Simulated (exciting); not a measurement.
## HfBe2: real-space fields with PBEsol

HfBe2:

```xyz
3
Lattice="3.7795 0.0000 0.0000 -1.8898 3.2731 0.0000 0.0000 0.0000 3.1700" Properties=species:S:1:pos:R:3 pbc="T T T"
Hf    0.0000    0.0000    0.0000
Be    1.8898    1.0910    1.5850
Be    0.0000    2.1821    1.5850
```

The cell comes from a database or a generator and needn't be the stable form of this composition.

```
Program                                  : exciting sodium
Task                                     : real-space fields
Functional                               : PBEsol
Potentials or basis                      : all-electron LAPW+lo, shipped species files, valence relativity iora*
rgkmax                                   : 6
k mesh                                   : 8 × 8 × 8
Occupations                              : methfessel-paxton-2, width 0.013606 eV
Spin                                     : no spin polarisation
outputlevel                              : normal
gmaxvr (cutoff of density and potential) : 14 1/bohr
lmaxapw (and lmaxmat)                    : 10
lmaxvr                                   : 8
nempty                                   : 16
Valence relativity                       : iora*
epsengy                                  : 1e-05 Ha
epspot                                   : 1e-05 Ha
maxscl                                   : 60
Muffin-tin radii                         : Hf 2.3, Be 1.45 bohr
```

```yaml
Band_gap_on_the_k_mesh: none (metal or under the smearing width)
All_electrons_inside_the_program's_atomic_spheres: Hf 69.13; Be 2.43 (radii Hf 2.3, Be 1.45 bohr)
```

Levels at points of the mesh, in eV from the Fermi level:
```tsv
k point	band 11	band 12	band 13	band 14	band 15	band 16	band 17	band 18	band 19	band 20
(0.00, 0.00, 0.00)	-11.08	-7.96	-0.97	-0.97	-0.37	3.91	4.63	4.63	5.77	5.77
(0.50, 0.00, 0.00)	-11.07	-5.36	-4.00	-0.88	0.23	1.57	3.70	3.86	4.20	7.56
(0.00, 0.00, 0.50)	-11.08	-4.76	-3.87	0.49	0.49	1.83	1.83	2.92	2.92	5.93
(0.50, 0.00, 0.50)	-11.08	-4.11	-1.91	-1.68	-1.52	-0.62	4.53	4.85	6.94	8.00
```

Wall time 7.5 min on 1 thread of AMD EPYC 7R43 64-Core Processor (Zen 3) (shared host), peak memory 0.16 GiB.

The run has no spin-orbit coupling, so splittings on Hf are missing.
